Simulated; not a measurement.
# Na3CrF6: a trial structure relaxed

Where does Na3CrF6 go from the start given, structure listed in a database for this formula (Fm-3m, No. 225)?

Computed with an electronic-structure code (DFT PBE, scalar-relativistic, plane waves, PAW, unless a step's input says otherwise).

## (1) Starting point

It takes space group Fm-3m (No. 225, cubic). The conventional cell has a = 8.202 Å, b = 8.202 Å, c = 8.202 Å, α = 90.00°, β = 90.00°, γ = 90.00°. Around Na (site symmetry -43m) lie 12 F at 2.90 Å. Na (site symmetry m-3m) is surrounded by 6 F at 2.18 Å. Cr (site symmetry m-3m) has 6 F at 1.92 Å in its first shell of neighbours. F (site symmetry 4mm) has 1 Cr at 1.92 Å and 1 Na at 2.18 Å in its first shell of neighbours.

As a file:

```
CELL_PARAMETERS angstrom
0.00000 4.10102 4.10102
4.10102 0.00000 4.10102
4.10102 4.10102 0.00000
ATOMIC_POSITIONS crystal
Na 0.25000 0.25000 0.25000
Na 0.75000 0.75000 0.75000
Na 0.50000 0.50000 0.50000
Cr 0.00000 0.00000 0.00000
F 0.23375 0.23375 0.76625
F 0.23375 0.76625 0.76625
F 0.76625 0.76625 0.23375
F 0.23375 0.76625 0.23375
F 0.76625 0.23375 0.76625
F 0.76625 0.23375 0.23375
```

## (2) A first look at the start

The input, input.yaml:

```yaml
crystal:
  lattice:
    - [0.0, 4.1010215103, 4.1010215103]
    - [4.1010215103, 0.0, 4.1010215103]
    - [4.1010215103, 4.1010215103, 0.0]
  atoms:
    - { symbol: Na, position: [0.25, 0.25, 0.25] }
    - { symbol: Na, position: [0.75, 0.75, 0.75] }
    - { symbol: Na, position: [0.5, 0.5, 0.5] }
    - { symbol: Cr, position: [0.0, 0.0, 0.0], spin: 3.0 }
    - { symbol: F, position: [0.233753, 0.233753, 0.766247] }
    - { symbol: F, position: [0.233753, 0.766247, 0.766247] }
    - { symbol: F, position: [0.766247, 0.766247, 0.233753] }
    - { symbol: F, position: [0.233753, 0.766247, 0.233753] }
    - { symbol: F, position: [0.766247, 0.233753, 0.766247] }
    - { symbol: F, position: [0.766247, 0.233753, 0.233753] }
basis:
  ecutwfc: 420
kpoints:
  mp_grid: { grid: [4, 4, 4] }
hamiltonian:
  xc: pbe
scf:
  occupations: { method: gaussian, width: 0.1 }
  lower_state_search: "off"
output:
  forces: true
  stress: true
  eigenvalues: true
  populations: true
magnetization:
  spin_polarized: true
```

Started as:

```
dft run input.yaml --threads 1 --pin off --max-ram 2560MiB --backend cpu --events-out ev --progress --plain --runs-dir out
```

The program printed, cut to the lines that bear on the results:

```text
[...]
SCF converged after 11 iterations
Magnetization: 3.0000 μB (43.0000 up, 40.0000 down)
Absolute magnetization: 3.1511 μB (∫|ρ↑−ρ↓|, with the PAW one-centre terms)
Spin contamination: 0.0113 ħ² per cell (⟨S²⟩ above its minimum at these occupations)
[...]
Free energy (F): -12697.543681 eV
[...]
E sigma→0 (E₀):  -12697.543681 eV
Fermi energy:    5.239942 eV
[...]
--- Forces (eV/Å), atoms counted from 1 ---
  atom   1  Na     0.00000000     0.00000000     0.00000000
  atom   2  Na    -0.00000000    -0.00000000    -0.00000000
  atom   3  Na     0.00000000    -0.00000000    -0.00000000
  atom   4  Cr     0.00000000    -0.00000000    -0.00000000
  atom   5  F     -0.00000000    -0.00000000    -0.09547215
  atom   6  F      0.09547215    -0.00000000    -0.00000000
  atom   7  F      0.00000000    -0.00000000     0.09547215
  atom   8  F     -0.00000000    -0.09547215     0.00000000
[...]
--- Stress (GPa, compression-positive) ---
       -0.190002      -0.000000       0.000000
       -0.000000      -0.190002       0.000000
        0.000000      -0.000000      -0.190002
  P = ⅓ Tr σ = -0.1900 GPa (-1.900 kbar)
--- Band table (eV; the first three rows and the last of 16) ---
[...]
--- Löwdin populations: 10 sites ---
  site symbol       q [e]    m [muB]
     0     Na      8.1871     0.0138
     1     Na      8.1871     0.0138
     2     Na      8.2127    -0.0002
     3     Cr     12.5145     2.7293
     4      F      7.6023     0.0274
     5      F      7.6023     0.0274
     6      F      7.6023     0.0274
     7      F      7.6023     0.0274
     8      F      7.6023     0.0274
     9      F      7.6023     0.0274
  spilling = 0.003431 (of n_electrons = 83.000000)
```

Run time: 8.1 s. Hardware: 1 thread of Arm Neoverse V2, shared host; peak memory 0.44 GiB.

By site:

```
atom  moment in the atom's sphere (μB)  Löwdin electrons
 Na1                              0.00              8.19
 Na2                              0.00              8.19
 Na3                              0.00              8.21
 Cr4                              2.36             12.51
  F5                              0.02              7.60
  F6                              0.02              7.60
  F7                              0.02              7.60
  F8                              0.02              7.60
  F9                              0.02              7.60
 F10                              0.02              7.60
```

The Löwdin counts miss 0.28 of the 83 electrons, which the atomic orbitals do not span, so they are no charges.

Read-out: pressure -0.2 GPa, largest force 0.10 eV/Å, gap on this mesh 2.41 eV. By this gap the next run takes a mesh of 6×6×6 and a smearing of 0.02 eV.

## (3) The relaxation

Changes to input.yaml since step 2:

```diff
@@ -9,3 +9,3 @@
     - { symbol: Na, position: [0.5, 0.5, 0.5] }
-    - { symbol: Cr, position: [0.0, 0.0, 0.0], spin: 3.0 }
+    - { symbol: Cr, position: [0.0, 0.0, 0.0], spin: 2.59 }
     - { symbol: F, position: [0.233753, 0.233753, 0.766247] }
@@ -19,3 +19,3 @@
 kpoints:
-  mp_grid: { grid: [4, 4, 4] }
+  mp_grid: { grid: [6, 6, 6] }
 hamiltonian:
@@ -23,4 +23,3 @@
 scf:
-  occupations: { method: gaussian, width: 0.1 }
-  lower_state_search: "off"
+  occupations: { method: gaussian, width: 0.02 }
 output:
@@ -32 +31,6 @@
   spin_polarized: true
+relax:
+  adjacent_minimum: "off"
+  f_tol: 0.01
+  max_steps: 80
+  cell: { stress_tol: 0.05 }
```

Started as:

```
dft run input.yaml --threads 1 --pin off --max-ram 2560MiB --backend cpu --events-out ev --progress --plain --runs-dir out
```

The program printed:

```text
Warning: RAYON_NUM_THREADS=1 ignored (pool sized by the plan → 1); use --threads N
Engine: dft, aarch64-unknown-linux-gnu
Pseudopotentials: kind: paw
Pseudopotential: Na, paw, valence charge 9, recommended cutoff 420 eV (normal), Na.paw
Pseudopotential: Cr, paw, valence charge 14, recommended cutoff 420 eV (normal), Cr.paw
Pseudopotential: F, paw, valence charge 7, recommended cutoff 420 eV (normal), F.paw
Functional definition: PBE
  parameter kappa = 0.804
  parameter beta = 0.06672455060314922
  exchange = pbe_x(kappa = kappa, mu = beta*pi^2/3)
  correlation = pbe_c(beta = beta)
Crystal: 10 atoms, lattice volume = 137.945 Å³
Basis set: ecut = 420 eV, 2733 PW (Γ), exchange–correlation on 80×80×80 points (8 copies of the dense FFT grid, shifted against one another)
Bands: 53, of which v1, the nominal top of the filled ones, is band 42 counted from 1 (41 counted from 0)
Symmetry: 48 space group operations
Space group: Fm-3m (ITA 225), of the structure as read, at distance tolerance 5.2e-5 Å
Magnetic group: BNS 225.116 (UNI 1618), of the structure as read, at distance tolerance 5.2e-5 Å
k-points: 16 of 216
Non-local potential: Na, projectors of the file, l = 0: 3, l = 1: 2, l = 2: 1
Non-local potential: Cr, projectors of the file, l = 0: 3, l = 1: 2, l = 2: 3, l = 3: 1
Non-local potential: F, projectors of the file, l = 0: 2, l = 1: 2, l = 2: 1
PAW form: soft (Blöchl's): semilocal exchange-correlation on the pseudo side does not see the compensation charge
PAW one-centre angular grid: Na, 110 points (default); XC on 64 Gauss nodes
PAW one-centre angular grid: Cr, 590 points (default); XC on 64 Gauss nodes
PAW one-centre angular grid: F, 110 points (default); XC on 64 Gauss nodes
Initial density: superposition of atomic densities (chi_scale 0.1, normalization cell, long waves kept (reshape's long-wave potential 0.02 eV rms))
Starting moments: Σ|m| = 2.59 μB on 1 of 10 sites
Initial wavefunctions: pseudopotential atomic-orbital guess
Functional: x = pbe(κ = 0.804, μ = 0.2195149727645171), c = pbe(β = 0.06672455060314922)
SCF iter   1: F=—  HF=-12706.151581 eV  |F-HF|=—  |Δ(HF+E_count)|=         —  Δρ=9.38e-2 (↑9.38e-2 ↓7.48e-2)  dr2=2.73e1  dr2_m=8.97e-1  M=3.000 μB ∫|m|=3.135 μB  β_m=0.30  ethr=3.10e-3  ⟨swp⟩=6.1  Hψ=5939  notcnv=0
Mixer restart at iter 1: flushing history
preconditioner: auto → Resta (q_TF=auto, 2.507 Å⁻¹)  ε∞=4.0  [insulator: Δε(μ)=1.404 eV  Ē_g=13.057 eV  σ=0.020 eV  W_gap=1.00  n_scr=26 (ndim 8)  ℏωp=22.6 eV  f_vac=0.013  D(μ)=0.00/eV (n_scr^D=0)  ε∞_Penn≈4.0]
spin=Collinear: Resta preconditioning applied to the charge; magnetization (m = ρ↑ − ρ↓) channel mixes plain (no charge-response kernel on spin).
SCF iter   2: F=—  HF=-12699.474945 eV  |F-HF|=—  |Δ(HF+E_count)|=    6.68e0  Δρ=4.05e-2 (↑4.05e-2 ↓3.30e-2)  dr2=5.06e0  dr2_m=4.01e-1  M=3.000 μB ∫|m|=3.095 μB  β_m=0.38  ethr=3.10e-3  ⟨swp⟩=3.0  Hψ=3658  notcnv=0  defer=174
SCF iter   3: F=—  HF=-12697.952356 eV  |F-HF|=—  |Δ(HF+E_count)|=    1.52e0  Δρ=1.90e-2 (↑1.90e-2 ↓1.66e-2)  dr2=1.41e0  dr2_m=1.24e-1  M=3.000 μB ∫|m|=3.105 μB  β_m=0.61  ethr=3.10e-3  ⟨swp⟩=2.1  Hψ=3182  notcnv=0  defer=174
SCF iter   4: F=—  HF=-12697.568008 eV  |F-HF|=—  |Δ(HF+E_count)|=   3.84e-1  Δρ=4.74e-3 (↑3.96e-3 ↓4.74e-3)  dr2=1.48e-1  dr2_m=7.09e-4  M=3.000 μB ∫|m|=3.128 μB  β_m=0.69  ethr=1.70e-3  ⟨swp⟩=2.9  Hψ=3180  notcnv=0  defer=174
SCF iter   5: F=—  HF=-12697.538731 eV  |F-HF|=—  |Δ(HF+E_count)|=         —  Δρ=1.62e-3 (↑1.62e-3 ↓1.49e-3)  dr2=9.95e-3  dr2_m=1.78e-4  M=3.000 μB ∫|m|=3.140 μB  β_m=0.69  ethr=1.79e-4  ⟨swp⟩=2.5  Hψ=2529  notcnv=0  defer=174
Mixer restart at iter 5: flushing history
SCF iter   6: F=—  HF=-12697.542052 eV  |F-HF|=—  |Δ(HF+E_count)|=   3.32e-3  Δρ=7.91e-4 (↑7.91e-4 ↓7.12e-4)  dr2=2.63e-3  dr2_m=1.86e-5  M=3.000 μB ∫|m|=3.141 μB  β_m=0.82  ethr=1.20e-5  ⟨swp⟩=2.0  Hψ=3230  notcnv=0  defer=178
SCF iter   7: F=—  HF=-12697.543985 eV  |F-HF|=—  |Δ(HF+E_count)|=   1.93e-3  Δρ=4.96e-4 (↑4.82e-4 ↓4.96e-4)  dr2=9.63e-4  dr2_m=1.27e-6  M=3.000 μB ∫|m|=3.142 μB  β_m=0.84  ethr=3.17e-6  ⟨swp⟩=2.0  Hψ=2510  notcnv=0  defer=178
SCF iter   8: F=—  HF=-12697.544137 eV  |F-HF|=—  |Δ(HF+E_count)|=   1.51e-4  Δρ=1.29e-4 (↑1.29e-4 ↓1.14e-4)  dr2=8.01e-5  dr2_m=2.80e-7  M=3.000 μB ∫|m|=3.142 μB  β_m=0.80  ethr=1.16e-6  ⟨swp⟩=2.0  Hψ=2787  notcnv=0  defer=178
SCF iter   9: F=—  HF=-12697.543362 eV  |F-HF|=—  |Δ(HF+E_count)|=   7.74e-4  Δρ=1.19e-4 (↑1.19e-4 ↓6.87e-5)  dr2=3.39e-5  dr2_m=1.01e-6  M=3.000 μB ∫|m|=3.142 μB  β_m=0.71  ethr=9.65e-8  ⟨swp⟩=2.0  Hψ=3142  notcnv=0  defer=178
SCF iter  10: F=—  HF=-12697.543368 eV  |F-HF|=—  |Δ(HF+E_count)|=   5.60e-6  Δρ=4.80e-5 (↑4.80e-5 ↓3.50e-5)  dr2=8.16e-6  dr2_m=8.98e-8  M=3.000 μB ∫|m|=3.142 μB  β_m=0.85  ethr=4.08e-8  ⟨swp⟩=2.0  Hψ=2368  notcnv=0  defer=178
SCF iter  11: F=—  HF=-12697.543370 eV  |F-HF|=—  |Δ(HF+E_count)|=   1.84e-6  Δρ=4.62e-6 (↑4.62e-6 ↓4.02e-6)  dr2=1.44e-7  dr2_m=6.43e-10  M=3.000 μB ∫|m|=3.142 μB  β_m=0.93  ethr=9.83e-9  ⟨swp⟩=2.0  Hψ=2768  notcnv=0  defer=178
SCF iter  12: F=-12697.543370 eV  HF=-12697.543370 eV  |F-HF|=3.97e-9  |Δ(HF+E_count)|=   1.56e-7  Δρ=1.77e-6 (↑1.63e-6 ↓1.77e-6)  dr2=1.80e-8  dr2_m=7.49e-11  M=3.000 μB ∫|m|=3.142 μB  ethr=1.20e-10  ⟨swp⟩=9.4  Hψ=7635  notcnv=0
SCF 1 converged in 12 iterations: F = -12697.543370 eV  dr2 = 1.80e-8
relax step   1: F+E_penalty+E_count = -12697.54336992 eV  Δ(F+E_penalty+E_count) = +0.000e0 eV  max|allowed force component| = 9.536e-2 eV/Å  Δτ_max = 0.0000 Å  P = -0.193 GPa  Ω = 137.945 Å³  (12 SCF iters, dr2 threshold 1.00e-7 eV, accepted)
[... 15 lines left out ...]
relax step   2: F+E_penalty+E_count = -12697.54434926 eV  Δ(F+E_penalty+E_count) = -9.793e-4 eV  max|allowed force component| = 4.191e-2 eV/Å  Δτ_max = 0.0025 Å  P = -0.061 GPa  Ω = 137.954 Å³  energy of the carried Pulay correction = -2.849e-5 eV  (7 SCF iters, dr2 threshold 5.68e-7 eV, accepted)
[... 12 lines left out ...]
relax step   3: F+E_penalty+E_count = -12697.54427173 eV  Δ(F+E_penalty+E_count) = +7.753e-5 eV  max|allowed force component| = 2.331e-4 eV/Å  Δτ_max = 0.0022 Å  P = +0.007 GPa  Ω = 138.053 Å³  energy of the carried Pulay correction = -3.612e-4 eV  (7 SCF iters, dr2 threshold 1.10e-7 eV, accepted)
[... 11 lines left out ...]
relax step   4: F+E_penalty+E_count = -12697.54479207 eV  Δ(F+E_penalty+E_count) = -5.203e-4 eV  max|allowed force component| = 2.009e-4 eV/Å  Δτ_max = 0.0000 Å  P = +0.013 GPa  Ω = 138.053 Å³  stress off target by 1.27e-2 GPa  SCF on the basis re-selected at this cell (its energy is not comparable with the rows above)  (5 SCF iters)
basis re-selected at this cell: Δ(F+E_penalty+E_count) = -5.203e-4 eV, ΔP = +0.006 GPa vs the last step (what re-selecting the basis moved, of the pressure what is left beyond the Pulay correction that the steps carried, after the strain that the cell walked since its last selection, with what the two solves' SCF thresholds leave and, on support functions, any second-order correction that the steps lacked; it is no measure of the basis error at this ecutwfc). This SCF's stress stands 1.27e-2 GPa from its target on what of the cell is left free (relax.cell.stress_tol is 5.00e-2 GPa) and its largest allowed force component is 2.01e-4 eV/Å (relax.f_tol is 1.00e-2 eV/Å): within both
SCF converged after 5 iterations
Magnetization: 3.0000 μB (43.0000 up, 40.0000 down)
Absolute magnetization: 3.1489 μB (∫|ρ↑−ρ↓|, with the PAW one-centre terms)
Spin contamination: 0.0111 ħ² per cell (⟨S²⟩ above its minimum at these occupations)
Per-site moments (μB) at R_I (Å): [(0.0006280172191171369, 1.1978555868474432), (0.0006280172191171899, 1.1978555868474432), (-0.00093916661077037, 0.9029524272694234), (2.353733371890244, 0.7891591405144549), (0.018098229808958036, 0.7891591405144551), (0.018098229808957974, 0.7891591405144549), (0.01809822980895811, 0.7891591405144549), (0.01809822980895799, 0.7891591405144553), (0.018098229808957957, 0.7891591405144549), (0.01809822980895806, 0.7891591405144553)]
Free energy (F): -12697.544792 eV
Harris-Foulkes:  -12697.544792 eV  (|F-HF|=8.55e-11)
Internal energy: -12697.544792 eV  (E = F + TS)
E sigma→0 (E₀):  -12697.544792 eV
Fermi energy:    5.280721 eV
--- Per-component energies (eV) ---
  E_band       = -1217.197785
  E_kinetic    = 1941.912506
  E_local      = -9615.750243  (includes V_loc(G=0)·N_el)
  E_nonlocal   = 866.282578
  E_hartree    = 3643.296608
  E_xc         = -735.991501
  E_vxc        = -942.532624  (∫ρ·V_xc dr)
  E_paw        = -3187.803078  (= ΣΔE_a)
  E_vpaw       = -753.716492  (= ΣTr[D̂ρ^β])
  E_aug_tail   = 0.012950  (compensation charges beyond the density's cutoff)
  E_ewald      = -5609.504613
  E_smearing   = -0.000000  (= −TS)
  E_closure    = 0.000000  (closes the sum)
  Σ components = -12697.544792   (vs F -12697.544792, Δ=0.00e0)
--- Forces (eV/Å), atoms counted from 1 ---
  atom   1  Na     0.00000000     0.00000000     0.00000000
  atom   2  Na    -0.00000000    -0.00000000    -0.00000000
  atom   3  Na     0.00000000    -0.00000000     0.00000000
  atom   4  Cr     0.00000000     0.00000000     0.00000000
  atom   5  F     -0.00000000    -0.00000000     0.00020095
  atom   6  F     -0.00020095     0.00000000     0.00000000
  atom   7  F      0.00000000     0.00000000    -0.00020095
  atom   8  F     -0.00000000     0.00020095    -0.00000000
  atom   9  F      0.00000000    -0.00020095     0.00000000
  atom  10  F      0.00020095    -0.00000000    -0.00000000
  max |Σ_I F_I| component: 4.07e-19 eV/Å
--- Stress (GPa, compression-positive) ---
        0.012723      -0.000000      -0.000000
       -0.000000       0.012723      -0.000000
       -0.000000      -0.000000       0.012723
  P = ⅓ Tr σ = 0.0127 GPa (0.127 kbar)
--- Band table (eV; the first three rows and the last of 32) ---
  k-point 0 ↑: bands = ["-68.6582", "-47.6928", "-47.6924", "-45.6133", "-40.0199", "-40.0199", "-40.0199", "-19.5998", "-19.5998", "-19.5998", "-19.5948", "-19.5948", "-19.5948", "-19.1923", "-18.8134", "-18.8134", "-18.8134", "-18.6710", "-18.6710", "-17.3885", "-17.3885", "-17.3885", "-2.2636", "-1.5530", "-1.5530", "-1.5530", "-1.4069", "-1.4069", "-1.1481", "-1.1481", "-1.1481", "0.2699", "0.2699", "0.2699", "0.4594", "0.4594", "0.4594", "0.8476", "0.8476", "0.8476", "3.8919", "3.8919", "3.8919", "6.7394", "6.8656", "6.8656", "10.7052", "13.2271", "13.2271", "13.2271", "13.9598", "13.9598", "13.9598"]
[... 3 lines left out ...]
--- Relaxed structure (3 steps of the walk, 3 accepted, 1 SCFs on fresh bases) ---
  F+E_penalty+E_count = -12697.54479207 eV   max|allowed force component| = 2.009e-4 eV/Å   (the final SCF, on the basis selected at the relaxed cell)
  cell:  # Å, volume = 138.0528 Å³
    - [4.9560454538711005e-34, 4.10208864917304, 4.10208864917304]
    - [4.10208864917304, 3.698125483250002e-34, 4.10208864917304]
    - [4.10208864917304, 4.10208864917304, 1.289766045826696e-34]
  atoms:
    - { symbol: Na, position: [0.24999999999999997, 0.24999999999999997, 0.24999999999999997] }
    - { symbol: Na, position: [0.75, 0.75, 0.75] }
    - { symbol: Na, position: [0.49999999999999994, 0.49999999999999994, 0.49999999999999994] }
    - { symbol: Cr, position: [1.0574947434559386e-20, 2.1149894869119015e-20, -1.0574947434559384e-20] }
    - { symbol: F, position: [0.2331876796835564, 0.2331876796835564, 0.7668123203164435] }
    - { symbol: F, position: [0.23318767968355625, 0.7668123203164436, 0.7668123203164436] }
    - { symbol: F, position: [0.7668123203164436, 0.7668123203164436, 0.23318767968355625] }
    - { symbol: F, position: [0.23318767968355641, 0.7668123203164434, 0.23318767968355641] }
    - { symbol: F, position: [0.7668123203164436, 0.23318767968355625, 0.7668123203164436] }
    - { symbol: F, position: [0.7668123203164434, 0.23318767968355641, 0.23318767968355641] }
--- Löwdin populations: 10 sites ---
  site symbol       q [e]    m [muB]
     0     Na      8.1873     0.0140
     1     Na      8.1873     0.0140
     2     Na      8.2128    -0.0002
     3     Cr     12.5158     2.7259
     4      F      7.6020     0.0279
     5      F      7.6020     0.0279
     6      F      7.6020     0.0279
     7      F      7.6020     0.0279
     8      F      7.6020     0.0279
     9      F      7.6020     0.0279
  spilling = 0.003430 (of n_electrons = 83.000000)
```

Run time: 50 s. Hardware: 1 thread of Arm Neoverse V2, shared host; peak memory 0.52 GiB.

Relaxation path:

| step | E - E(step 1) (eV/cell) | largest force component (eV/Å) | pressure (GPa) | volume (Å³) |
| --- | --- | --- | --- | --- |
| 1 | 0.0000 | 0.0954 | -0.19 | 137.95 |
| 2 | -0.0010 | 0.0419 | -0.06 | 137.95 |
| 3 | -0.0009 | 0.0002 | 0.01 | 138.05 |
| 4 | -0.0014 | 0.0002 | 0.01 | 138.05 |

Step 1 is the start. Step 4 repeats the geometry before it on a plane-wave basis chosen anew for that cell, so its energy need not be comparable with the rows above.

Lengths and angles in the start's conventional setting:

|  | before | after | change |
| --- | --- | --- | --- |
| a (Å) | 8.202 | 8.204 | 0.0 % |
| b (Å) | 8.202 | 8.204 | 0.0 % |
| c (Å) | 8.202 | 8.204 | 0.0 % |
| volume (Å³/atom) | 13.79 | 13.81 | +0.1 % |
| shortest distance (Å) | 1.917 | 1.913 | -0.2 % |
| space group (0.01 Å) | Fm-3m | Fm-3m | same |

The run keeps the 48 symmetry operations of the start, so it could not have lowered the symmetry.

Site by site:

```
atom  moment in the atom's sphere (μB)  Löwdin electrons
 Na1                              0.00              8.19
 Na2                              0.00              8.19
 Na3                              0.00              8.21
 Cr4                              2.35             12.52
  F5                              0.02              7.60
  F6                              0.02              7.60
  F7                              0.02              7.60
  F8                              0.02              7.60
  F9                              0.02              7.60
 F10                              0.02              7.60
```

The Löwdin counts miss 0.29 of the 83 electrons, which the atomic orbitals do not span, so they are no charges.

## (4) Results

Formation energies count from the elements, computed with the same settings in runs not shown here.

| quantity | value |
| --- | --- |
| cell (conventional) | a = 8.204 Å, b = 8.204 Å, c = 8.204 Å, α = 90.00°, β = 90.00°, γ = 90.00° |
| space group | Fm-3m (No. 225) |
| volume | 13.81 Å³/atom |
| gap on the mesh | 2.42 eV |
| formation energy from the elements | -2.699 eV/atom |
| largest moment | 2.35 μB |

The space group stayed Fm-3m, and from the first guess the volume went from 13.79 to 13.81 Å³/atom. With -2.70 eV/atom it lies under the elements, which doesn't yet make it stable against other compounds of them.

These are semilocal Kohn-Sham gaps, which aren't the measured quantity. Such gaps usually fall short of the measured ones.
